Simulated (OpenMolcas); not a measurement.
# Au⁶⁺ among point charges: CASSCF and CASPT2 levels and susceptibility, part 2 of 2

Aim: the splitting of the states of Au⁶⁺ in the field of 6 point charges, its lowest levels with spin-orbit coupling and its magnetic susceptibility.

OpenMolcas 26.06; ANO-RCC-VDZP, DKH2, active space 5 electrons in 5 orbitals (5d), orbitals: per spin and parity. Surroundings: 6 point charges of -1.7 e arranged as an octahedron (Oh), 1.92 Å from the ion. Earlier steps stand in the parts before.

## (7) CASPT2: IPEA 0.25, imaginary shift 0.1 (closed shells correlated: 5s 5p)

File a.inp:

```
>>> COPY JOB001 $Project.JobIph
&CASPT2
Multistate=1 1
Frozen=14 16
IPEA=0.25
Imaginary=0.1
MaxIter=60
WThr=0.0 0.3 0.05
PrWF=0.5
NoMix
>>> COPY JOB002 $Project.JobIph
&CASPT2
Multistate=24 1 2 3 4 5 6 7 8 9 10 11 12 13 14 15 16 17 18 19 20 21 22
23 24
NoMult
Frozen=14 16
IPEA=0.25
Imaginary=0.1
MaxIter=60
WThr=0.0 0.3 0.05
PrWF=0.5
NoMix
>>> COPY JOB003 $Project.JobIph
&CASPT2
Multistate=75 1 2 3 4 5 6 7 8 9 10 11 12 13 14 15 16 17 18 19 20 21 22
23 24 25 26 27 28 29 30 31 32 33 34 35 36 37 38 39 40 41 42 43 44 45 46
47 48 49 50 51 52 53 54 55 56 57 58 59 60 61 62 63 64 65 66 67 68 69 70
71 72 73 74 75
NoMult
Frozen=14 16
IPEA=0.25
Imaginary=0.1
MaxIter=60
WThr=0.0 0.3 0.05
PrWF=0.5
NoMix
```

Started as:

```console
$ OMP_NUM_THREADS=1 MOLCAS_MEM=1689 MOLCAS_PROJECT=a pymolcas a.inp > a.log
```

The log of the run:

```text
Orbital specifications:
      -----------------------

      Symmetry species                           1   2
                                                ag  au
      Frozen orbitals                           14  16
      Inactive orbitals                          1   3
      Active orbitals                            5   0
      Secondary orbitals                         7  13
      Deleted orbitals                           0   0
      Number of basis functions                 27  32
Type of calculation                        SS-CASPT2
      Fock operator                              state-specific
      IPEA shift                                 0.25
      Real shift                                 0.00
      Imaginary shift                            0.10
      The input orbitals will be transformed to quasi-canonical
Reference energy:      -19001.8122881445
      E2 (Non-variational):      -0.1465917091
      Shift correction:          -0.0000510670
      E2 (Variational):          -0.1466427761
      Total energy:          -19001.9589309206
      Residual norm:              0.0000005738
      Reference weight:           0.97400
      Contributions to the CASPT2 correlation energy
      Active & Virtual Only:         -0.0315446285
      One Inactive Excited:          -0.0778470652
      Two Inactive Excited:          -0.0372000154
::    CASPT2 Root  1     Total energy: -19001.95893092
Orbital specifications:
      -----------------------

      Symmetry species                           1   2
                                                ag  au
      Frozen orbitals                           14  16
      Inactive orbitals                          1   3
      Active orbitals                            5   0
      Secondary orbitals                         7  13
      Deleted orbitals                           0   0
      Number of basis functions                 27  32
Type of calculation                        SS-CASPT2
      Fock operator                              state-specific
      IPEA shift                                 0.25
      Real shift                                 0.00
      Imaginary shift                            0.10
      The input orbitals will be transformed to quasi-canonical
Reference energy:      -19001.6813637477
      E2 (Non-variational):      -0.1544625938
      Shift correction:          -0.0000582703
      E2 (Variational):          -0.1545208641
      Total energy:          -19001.8358846118
      Residual norm:              0.0000002477
      Reference weight:           0.97231
      Contributions to the CASPT2 correlation energy
      Active & Virtual Only:         -0.0352196259
      One Inactive Excited:          -0.0796325770
      Two Inactive Excited:          -0.0396103909
Reference energy:      -19001.6813637477
      E2 (Non-variational):      -0.1537732119
      Shift correction:          -0.0000571772
      E2 (Variational):          -0.1538303892
      Total energy:          -19001.8351941368
      Residual norm:              0.0000002645
      Reference weight:           0.97258
      Contributions to the CASPT2 correlation energy
      Active & Virtual Only:         -0.0349127436
      One Inactive Excited:          -0.0793836035
      Two Inactive Excited:          -0.0394768648
::    CASPT2 Root  1     Total energy: -19001.83588461
::    CASPT2 Root  2     Total energy: -19001.83519414
::    CASPT2 Root  3     Total energy: -19001.83603322
::    CASPT2 Root  4     Total energy: -19001.82401233
::    CASPT2 Root  5     Total energy: -19001.82397532
::    CASPT2 Root  6     Total energy: -19001.82401329
::    CASPT2 Root  7     Total energy: -19001.81999717
::    CASPT2 Root  8     Total energy: -19001.81999353
::    CASPT2 Root  9     Total energy: -19001.81932771
::    CASPT2 Root 10     Total energy: -19001.79848967
::    CASPT2 Root 11     Total energy: -19001.79851267
::    CASPT2 Root 12     Total energy: -19001.79851707
::    CASPT2 Root 13     Total energy: -19001.79299889
::    CASPT2 Root 14     Total energy: -19001.79307497
::    CASPT2 Root 15     Total energy: -19001.78433449
::    CASPT2 Root 16     Total energy: -19001.78475837
::    CASPT2 Root 17     Total energy: -19001.78487124
::    CASPT2 Root 18     Total energy: -19001.73157196
::    CASPT2 Root 19     Total energy: -19001.73136792
::    CASPT2 Root 20     Total energy: -19001.73177776
::    CASPT2 Root 21     Total energy: -19001.73092809
::    CASPT2 Root 22     Total energy: -19001.72148216
::    CASPT2 Root 23     Total energy: -19001.72153081
::    CASPT2 Root 24     Total energy: -19001.72148350
Orbital specifications:
      -----------------------

      Symmetry species                           1   2
                                                ag  au
      Frozen orbitals                           14  16
      Inactive orbitals                          1   3
      Active orbitals                            5   0
      Secondary orbitals                         7  13
      Deleted orbitals                           0   0
      Number of basis functions                 27  32
Type of calculation                        SS-CASPT2
      Fock operator                              state-specific
      IPEA shift                                 0.25
      Real shift                                 0.00
      Imaginary shift                            0.10
      The input orbitals will be transformed to quasi-canonical
Reference energy:      -19001.6267959437
      E2 (Non-variational):      -0.1541050177
      Shift correction:          -0.0000539277
      E2 (Variational):          -0.1541589454
      Total energy:          -19001.7809548891
      Residual norm:              0.0000001162
      Reference weight:           0.97292
      Contributions to the CASPT2 correlation energy
      Active & Virtual Only:         -0.0341668267
      One Inactive Excited:          -0.0823566167
      Two Inactive Excited:          -0.0375815743
Reference energy:      -19001.6267959437
      E2 (Non-variational):      -0.1540463093
      Shift correction:          -0.0000538890
      E2 (Variational):          -0.1541001984
      Total energy:          -19001.7808961421
      Residual norm:              0.0000001146
      Reference weight:           0.97294
      Contributions to the CASPT2 correlation energy
      Active & Virtual Only:         -0.0341314787
      One Inactive Excited:          -0.0823469592
      Two Inactive Excited:          -0.0375678715
::    CASPT2 Root  1     Total energy: -19001.78095489
::    CASPT2 Root  2     Total energy: -19001.78089614
::    CASPT2 Root  3     Total energy: -19001.78083062
::    CASPT2 Root  4     Total energy: -19001.77027617
::    CASPT2 Root  5     Total energy: -19001.76727809
::    CASPT2 Root  6     Total energy: -19001.76730169
::    CASPT2 Root  7     Total energy: -19001.76730391
::    CASPT2 Root  8     Total energy: -19001.76506496
::    CASPT2 Root  9     Total energy: -19001.76487027
::    CASPT2 Root 10     Total energy: -19001.76486321
::    CASPT2 Root 11     Total energy: -19001.76012941
::    CASPT2 Root 12     Total energy: -19001.76012439
::    CASPT2 Root 13     Total energy: -19001.75528028
::    CASPT2 Root 14     Total energy: -19001.74872669
::    CASPT2 Root 15     Total energy: -19001.74879501
::    CASPT2 Root 16     Total energy: -19001.74880019
::    CASPT2 Root 17     Total energy: -19001.74592647
::    CASPT2 Root 18     Total energy: -19001.74588435
::    CASPT2 Root 19     Total energy: -19001.73835130
::    CASPT2 Root 20     Total energy: -19001.73839045
::    CASPT2 Root 21     Total energy: -19001.73838739
::    CASPT2 Root 22     Total energy: -19001.72817198
::    CASPT2 Root 23     Total energy: -19001.72817387
::    CASPT2 Root 24     Total energy: -19001.72793835
::    CASPT2 Root 25     Total energy: -19001.72011137
::    CASPT2 Root 26     Total energy: -19001.71741744
::    CASPT2 Root 27     Total energy: -19001.71748860
::    CASPT2 Root 28     Total energy: -19001.71750557
::    CASPT2 Root 29     Total energy: -19001.71820268
::    CASPT2 Root 30     Total energy: -19001.71809864
```

This run: 6.6 s of run time, 1 thread, shared host.

SS-CASPT2: lowest energy less the reference's lowest, -0.1466 hartree; reference weights 0.967 to 0.974.

States without spin-orbit coupling:

| state | degeneracy | E (cm-1) | free-ion L (%) |
| --- | --- | --- | --- |
| 6A1 | 1 | 0 | S (100) |
| 4T1 | 3 | 27045 | G (74) |
| 4T2 | 3 | 29614 | G (95) |
| 4E | 2 | 30493 | G (100) |
| 4A1 | 1 | 30639 | G (100) |
| 4T2 | 3 | 35209 | D (92) |
| 4E | 2 | 36410 | D (100) |
| 4T1 | 3 | 38249 | P (74) |
| 2T2 | 3 | 39075 | I (58) |
| 2A2 | 1 | 41405 | I (78) |
| 2T1 | 3 | 42059 | I (82) |
| 2T2 | 3 | 42578 | I (82) |
| 2E | 2 | 43632 | I (92) |
| 2A1 | 1 | 44696 | I (100) |
| 2T2 | 3 | 46124 | D (44) |
| 2E | 2 | 46754 | D (72) |
| 2T1 | 3 | 48406 | F (60) |
| 4T1 | 3 | 49899 | F (98) |
| 4A2 | 1 | 50041 | F (100) |
| 2T2 | 3 | 50663 | G (40) |
| 4T2 | 3 | 52110 | F (90) |
| 2A2 | 1 | 52415 | F (79) |
| 2E | 2 | 52845 | G (68) |
| 2T1 | 3 | 52994 | H (72) |

With spin-orbit coupling:

```tsv
E (cm-1)	Degeneracy	Label	2S+1	g
0	2	Γ7	6	3.11 3.11 3.11
300	4	Γ8	6	
17500	2	Γ7	4	1.99 1.99 1.99
20830	4	Γ8	4	
27950	4	Γ8	4	
28320	2	Γ7	4	3.04 3.04 3.04
28690	4	Γ8	4	
28740	2	Γ6	4	1.65 1.65 1.65
30850	4	Γ8	4	
30880	2	Γ7	4	3.75 3.75 3.75
31700	2	Γ6	4	3.90 3.90 3.90
31860	4	Γ8	4	
32540	2	Γ6	4	2.37 2.37 2.37
32590	4	Γ8	4	
33310	4	Γ8	4	
33660	4	Γ8	4	
34780	2	Γ7	4	1.95 1.95 1.95
37740	2	Γ6	4	1.51 1.51 1.51
38970	2	Γ6	4	2.32 2.32 2.32
40170	4	Γ8	4	
41950	2	Γ7	4	0.74 0.74 0.74
43210	4	Γ8	4	
43490	2	Γ7	4	1.10 1.10 1.10
45230	4	Γ8	2
```

Powder χT (cm³ K/mol): 0.93 at 2 K, 0.97 at 5 K, 1.04 at 10 K, 1.17 at 20 K, 1.58 at 50 K, 2.24 at 100 K, 2.77 at 150 K, 3.13 at 200 K, 3.35 at 250 K, 3.48 at 300 K.

A ligand-field fit to the states below 45000 cm-1 gives 10Dq = 5393 cm-1, B = 883 cm-1 and C = 4314 cm-1 (C/B = 4.88), with a deviation of 289 cm-1.

## (8) The methods side by side

A. CASSCF
B. SS-CASPT2, IPEA 0.25, imaginary shift 0.1 (closed shells correlated: 5s 5p)

| method | ground state | first gap with spin-orbit (cm-1) | χT at 300 K |
| --- | --- | --- | --- |
| A | 6A1 | 258.0 | 3.65 |
| B | 6A1 | 300.8 | 3.48 |

## (9) Outcome

The summary covers parts 1 to 2.

```
                 quantity                                                                        value
                   method  SS-CASPT2, IPEA 0.25, imaginary shift 0.1 (closed shells correlated: 5s 5p)
   spin-free ground state                                              6A1, 1-fold in its orbital part
             lowest level                                              2-fold Γ7, g = 3.11, 3.11, 3.11
               next level                                                                   300.8 cm⁻¹
              χT at 300 K                                                               3.48 cm³ K/mol
effective moment at 300 K                                                                      5.28 μB
```

Cost by method:

| method | time of its own steps | time with the reference |
| --- | --- | --- |
| A. CASSCF | 22 s | 22 s |
| B. SS-CASPT2, IPEA 0.25, imaginary shift 0.1, +5s 5p | 6.6 s | 28 s |

Times are of one thread on a shared host.

In words: The spin-free ground state (6A1) comes to 100 % from free-ion S terms and keeps the highest spin of the shell. χT at 300 K is 3.48, against 4.39 cm³ K/mol for the spin alone, so spin-orbit coupling lowers it. An active space of the d shell alone favours high spin; real ions in strong fields can be low spin. A ligand-field fit to the states below 45000 cm-1 gives 10Dq = 5393 cm-1, B = 883 cm-1 and C = 4314 cm-1 (C/B = 4.88), with a deviation of 289 cm-1. CASPT2 does not keep the components of a term degenerate, and the means are used. The field of point charges can differ much from that of real complexes. With metal d orbitals alone active, the gaps between spin states are rough; where two lie within a few thousand cm-1, their order is open. This is an electrostatic model: the charges have no orbitals.

Time and hardware: of two timed runs behind this, the shorter took 6.6 s of wall time and the longer 22 s, on one thread (processor not recorded).
